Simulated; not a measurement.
# CH₈BNSi: one molecule under many settings, part 2 of 2

Gaussian basis; the settings change from run to run. The steps go on from the part before.

## Step 7: PBE0-DH/pcseg-2

Set apart from the defaults: density fitting with def2-universal-jkfit.

Input file in.yaml:

```yaml
crystal:
  periodic: [false, false, false]
  atoms:
    - {symbol: C, position_ang: [-0.536749, 2.038206, 0.289886]}
    - {symbol: N, position_ang: [-0.440096, 0.595162, 0.262751]}
    - {symbol: B, position_ang: [0.554774, -0.161793, -0.330249]}
    - {symbol: Si, position_ang: [0.493299, -2.173275, -0.246810]}
    - {symbol: H, position_ang: [-1.456057, 2.384455, -0.191785]}
    - {symbol: H, position_ang: [0.313745, 2.460033, -0.244291]}
    - {symbol: H, position_ang: [-0.526134, 2.418449, 1.315737]}
    - {symbol: H, position_ang: [-1.199887, 0.131883, 0.739297]}
    - {symbol: H, position_ang: [1.440775, 0.427741, -0.887044]}
    - {symbol: H, position_ang: [0.447215, -2.781084, -1.608214]}
    - {symbol: H, position_ang: [1.694597, -2.733916, 0.436981]}
    - {symbol: H, position_ang: [-0.708482, -2.660959, 0.497540]}
basis:
  gaussian: {orbitals: pcseg-2, fitting: {mean_field: def2-universal-jkfit}}
hamiltonian: {xc: {name: PBE0-DH}}
```

Launch:

```bash
$ dft run in.yaml --threads 2 --pin off --events-out ev --progress --plain --max-ram 4352MiB
```

Log, shortened:

```text
Functional definition: PBE0-DH
  name "PBE0-DH"
  cite "Brémond & Adamo, J. Chem. Phys. 135, 024106 (2011) doi:10.1063/1.3604569"
  cite "Perdew, Burke & Ernzerhof, Phys. Rev. Lett. 77, 3865 (1996) doi:10.1103/PhysRevLett.77.3865"
[...]
499 factors; integrals over basis functions are off by at most 1.2e0 eV
[...]
mean field -11202.91544671 eV, -411.6995490579 hartree, gradient 1.8e-6 eV, S^2 0.000000; 0 other end points of the search recorded, 0 dependent functions left out
8 core orbitals not correlated: weight in the atoms' cores, before any rotation towards them, 1.000 or more for the frozen orbitals, at most 0.000 for the correlated occupied ones
reference -11202.91547945 eV, -411.6995502610 hartree; 12, 12 occupied and 216, 216 virtual orbitals, 499 factors
second order -20.49674688 eV of doubles, -0.00000000 eV of singles
Total energy: -11205.47757281 eV, -411.7937054554 hartree
```

Wall time 4.5 s (2 threads of Arm Neoverse V1, shared host).

## Step 8: CAM-B3LYP/x2c-TZVPPall

This run has atoms shaken by 0.08 Å, a point charge of -1.00 e beside it.

Input file in.yaml:

```yaml
crystal:
  periodic: [false, false, false]
  atoms:
    - {symbol: C, position_ang: [-0.434131, 1.958529, 0.319880]}
    - {symbol: N, position_ang: [-0.489560, 0.543379, 0.358255]}
    - {symbol: B, position_ang: [0.399640, -0.204319, -0.415919]}
    - {symbol: Si, position_ang: [0.549372, -2.203833, -0.230107]}
    - {symbol: H, position_ang: [-1.400947, 2.518913, -0.230820]}
    - {symbol: H, position_ang: [0.139691, 2.563383, -0.266378]}
    - {symbol: H, position_ang: [-0.424693, 2.500965, 1.265677]}
    - {symbol: H, position_ang: [-1.280161, 0.248716, 0.720962]}
    - {symbol: H, position_ang: [1.370414, 0.471224, -0.840602]}
    - {symbol: H, position_ang: [0.499447, -2.766486, -1.616312]}
    - {symbol: H, position_ang: [1.733435, -2.833230, 0.509557]}
    - {symbol: H, position_ang: [-0.786482, -2.801231, 0.460121]}
basis:
  gaussian: {orbitals: x2c-TZVPPall, point_charges: [{charge: -1.00, position_ang: [6.303, -0.203, 0.188]}]}
hamiltonian: {xc: {name: CAM-B3LYP}}
output: {forces: true}
```

The command is unchanged.

Log, shortened:

```text
Functional definition: CAM-B3LYP
  name "CAM-B3LYP"
  cite "Yanai, Tew & Handy, Chem. Phys. Lett. 393, 51 (2004) doi:10.1016/j.cplett.2004.06.011"
  cite "Iikura, Tsuneda, Yanai & Hirao, J. Chem. Phys. 115, 3540 (2001) doi:10.1063/1.1383587"
  cite "Becke, Phys. Rev. A 38, 3098 (1988) doi:10.1103/PhysRevA.38.3098"
  cite "Lee, Yang & Parr, Phys. Rev. B 37, 785 (1988) doi:10.1103/PhysRevB.37.785"
  cite "Vosko, Wilk & Nusair, Can. J. Phys. 58, 1200 (1980) doi:10.1139/p80-159"
[...]
  # Exact exchange under (alpha + beta erf(omega r))/r, Becke's under what is left of 1/r.
[...]
1279 factors; their error is unknown
360 factors; integrals over basis functions are off by at most 1.6e-5 eV
[...]
mean field -11228.11271531 eV, -412.6255315997 hartree, gradient 2.9e-5 eV, S^2 0.000000; 0 other end points of the search recorded, 0 dependent functions left out
[...]
Atom 2 at     0.399640    -0.204319    -0.415919 Å, force     1.830665     0.487104     1.236901 eV/Å
Atom 3 at     0.549372    -2.203833    -0.230107 Å, force    -1.314147    -1.149665     0.217737 eV/Å
Atom 4 at    -1.400947     2.518913    -0.230820 Å, force     1.181609    -1.927465     1.542392 eV/Å
Atom 5 at     0.139691     2.563383    -0.266378 Å, force     3.259987    -0.073644    -1.798726 eV/Å
Atom 6 at    -0.424693     2.500965     1.265677 Å, force     0.014937    -0.657823     0.481091 eV/Å
Atom 7 at    -1.280161     0.248716     0.720962 Å, force    -4.354068    -2.149379     2.297032 eV/Å
Atom 8 at     1.370414     0.471224    -0.840602 Å, force    -1.165986    -0.834304    -0.030959 eV/Å
Atom 9 at     0.499447    -2.766486    -1.616312 Å, force     0.128749    -0.111808     0.229999 eV/Å
Atom 10 at     1.733435    -2.833230     0.509557 Å, force    -0.644182     0.633923    -0.426556 eV/Å
Atom 11 at    -0.786482    -2.801231     0.460121 Å, force     1.352590     0.610507    -0.592894 eV/Å
Dipole moment:     0.017313     0.444690     0.111399 e Å
```

Wall time 9.5 s (2 threads of Arm Neoverse V1, shared host); peak memory 0.72 GiB.

Largest force 6.460 eV/Å, dipole 2.20 D.

## Step 9: wPBEh/6-31++G**

Set apart from the defaults: charge +1, multiplicity 2, atoms shaken by 0.03 Å.

Input file in.yaml:

```yaml
crystal:
  periodic: [false, false, false]
  atoms:
    - {symbol: C, position_ang: [-0.580661, 2.016964, 0.256039]}
    - {symbol: N, position_ang: [-0.435736, 0.628290, 0.252521]}
    - {symbol: B, position_ang: [0.556871, -0.205434, -0.331258]}
    - {symbol: Si, position_ang: [0.526545, -2.146723, -0.212798]}
    - {symbol: H, position_ang: [-1.399121, 2.398047, -0.171525]}
    - {symbol: H, position_ang: [0.325539, 2.455394, -0.266695]}
    - {symbol: H, position_ang: [-0.502933, 2.467362, 1.343697]}
    - {symbol: H, position_ang: [-1.193977, 0.167929, 0.749197]}
    - {symbol: H, position_ang: [1.418157, 0.473054, -0.911873]}
    - {symbol: H, position_ang: [0.435905, -2.806376, -1.567826]}
    - {symbol: H, position_ang: [1.697323, -2.711266, 0.456601]}
    - {symbol: H, position_ang: [-0.668122, -2.696818, 0.480900]}
basis:
  gaussian: {orbitals: "6-31++G**"}
total_charge: 1
magnetization: {spin_polarized: true, initial_magnetization: 1}
hamiltonian: {xc: {name: wPBEh}}
output: {forces: true}
```

Same command.

Log, shortened:

```text
Functional definition: wPBEh
  name "wPBEh"
  cite "Heyd, Scuseria & Ernzerhof, J. Chem. Phys. 118, 8207 (2003) doi:10.1063/1.1564060"
  cite "Krukau, Vydrov, Izmaylov & Scuseria, J. Chem. Phys. 125, 224106 (2006) doi:10.1063/1.2404663"
  cite "Heyd & Scuseria, J. Chem. Phys. 120, 7274 (2004) doi:10.1063/1.1668634"
  cite "Ernzerhof & Perdew, J. Chem. Phys. 109, 3313 (1998) doi:10.1063/1.476928"
  cite "Perdew, Burke & Ernzerhof, Phys. Rev. Lett. 77, 3865 (1996) doi:10.1103/PhysRevLett.77.3865"
  parent pbe
[...]
1150 factors; integrals over basis functions are off by at most 1.2e-3 eV
150 factors; integrals over basis functions are off by at most 1.5e-6 eV
[...]
mean field -11194.55394989 eV, -411.3922697171 hartree, gradient 4.0e-6 eV, S^2 0.760833; 7 other end points of the search recorded, 0 dependent functions left out
[...]
Atom 2 at     0.556871    -0.205434    -0.331258 Å, force     2.598611     0.858933    -1.514455 eV/Å
Atom 3 at     0.526545    -2.146723    -0.212798 Å, force    -0.968000    -1.651246    -0.539610 eV/Å
Atom 4 at    -1.399121     2.398047    -0.171525 Å, force    -4.088229     1.296641    -1.524233 eV/Å
Atom 5 at     0.325539     2.455394    -0.266695 Å, force    -1.036883    -0.379992     0.464023 eV/Å
Atom 6 at    -0.502933     2.467362     1.343697 Å, force    -0.422095    -0.971528    -1.357008 eV/Å
Atom 7 at    -1.193977     0.167929     0.749197 Å, force    -0.235468    -0.251870     0.308448 eV/Å
Atom 8 at     1.418157     0.473054    -0.911873 Å, force    -0.444089    -0.759461     0.588053 eV/Å
Atom 9 at     0.435905    -2.806376    -1.567826 Å, force     0.203652     0.265938     0.064719 eV/Å
Atom 10 at     1.697323    -2.711266     0.456601 Å, force     0.749545     0.092110     0.183112 eV/Å
Atom 11 at    -0.668122    -2.696818     0.480900 Å, force    -0.173338     0.313249     0.152695 eV/Å
Dipole moment:    -0.385139     0.889548     0.273007 e Å
```

Wall time 19 s (2 threads of Arm Neoverse V1, shared host).

Largest force 6.507 eV/Å, ⟨S²⟩ 0.761.

## Step 10: r2SCAN/def2-SVP

Options: atoms shaken by 0.15 Å.

Input file in.yaml:

```yaml
crystal:
  periodic: [false, false, false]
  atoms:
    - {symbol: C, position_ang: [-0.718995, 2.139368, 0.498849]}
    - {symbol: N, position_ang: [-0.233761, 0.700722, 0.113888]}
    - {symbol: B, position_ang: [0.524382, -0.089789, -0.369467]}
    - {symbol: Si, position_ang: [0.380654, -2.185729, -0.233275]}
    - {symbol: H, position_ang: [-1.283769, 2.476593, -0.047673]}
    - {symbol: H, position_ang: [0.285050, 2.320001, -0.251265]}
    - {symbol: H, position_ang: [-0.643756, 2.267038, 1.117096]}
    - {symbol: H, position_ang: [-1.488221, -0.179369, 0.817719]}
    - {symbol: H, position_ang: [1.545213, 0.435412, -0.944448]}
    - {symbol: H, position_ang: [0.610600, -2.596209, -1.519137]}
    - {symbol: H, position_ang: [1.493698, -2.464945, 0.597205]}
    - {symbol: H, position_ang: [-0.527221, -2.449155, 0.540818]}
basis:
  gaussian: {orbitals: def2-SVP}
hamiltonian: {xc: {name: r2SCAN}}
```

Same command.

Log:

```text
Functional definition: r2SCAN
  name "r2SCAN"
  cite "Furness, Kaplan, Ning, Perdew & Sun, J. Phys. Chem. Lett. 11, 8208 (2020) doi:10.1021/acs.jpclett.0c02405"
  cite "Furness, Kaplan, Ning, Perdew & Sun, J. Phys. Chem. Lett. 11, 9248 (2020) doi:10.1021/acs.jpclett.0c03077"
  parent r2scan
  parameter k0 = 0.174
  parameter k1 = 0.065
  parameter a1 = 4.9479
  exchange = r2scan_x(k0 = k0, k1 = k1, a1 = a1)
  correlation = r2scan_c
1144 factors; their error is unknown
mean field evaluation 1: about -11171.6994 eV, gradient 6.6e1 eV
mean field evaluation 2: about -11153.0001 eV, gradient 1.0e2 eV
mean field evaluation 4: about -11184.7116 eV, gradient 9.5e0 eV
mean field evaluation 8: about -11184.9239 eV, gradient 2.7e-1 eV
mean field evaluation 16: about -11184.8598 eV, gradient 4.8e-4 eV
mean field -11184.85976747 eV, -411.0360150842 hartree, gradient 2.7e-5 eV, S^2 0.000000; 0 other end points of the search recorded, 0 dependent functions left out
reference -11184.85977839 eV, -411.0360154856 hartree; 20, 20 occupied and 80, 80 virtual orbitals, 1144 factors
Total energy: -11184.85977839 eV, -411.0360154856 hartree
```

Wall time 2.8 s (2 threads of Arm Neoverse V1, shared host).

## Step 11: The runs in one table

```tsv
level	charge	multiplicity	geometry	functions	energy (eV)	time
B3LYP/cc-pVDZ	0	1	shaken	100	-11211.661	1.6 s
revPBE0/aug-cc-pVDZ	0	1	shaken	168	-11209.565	20 s
RPA/def2-SVPD	0	1	relaxed	148	-11193.164	19 s
PBE/def2-TZVP	1	2	scaled	178	-11194.306	15 s
BHLYP/cc-pVTZ-DK	0	1	shaken	236	-11218.761	8 s
PBE0-DH/pcseg-2	0	1	relaxed	236	-11205.478	4.5 s
CAM-B3LYP/x2c-TZVPPall	0	1	shaken, point charge	247	-11228.113	9.5 s
wPBEh/6-31++G**	1	2	shaken	128	-11194.554	19 s
r2SCAN/def2-SVP	0	1	shaken	100	-11184.860	2.8 s
```

## Step 12: Outcome

The summary covers parts 1 to 2.

```
                                         quantity                      value
                                             runs                          9
                                         quickest       B3LYP/cc-pVDZ, 1.6 s
                                          slowest  revPBE0/aug-cc-pVDZ, 20 s
spread of total energies, same state and geometry                    12.3 eV
```

In words: Run time spans a factor of 12, from B3LYP/cc-pVDZ to revPBE0/aug-cc-pVDZ. The jobs differ in tasks and options as well as level. 
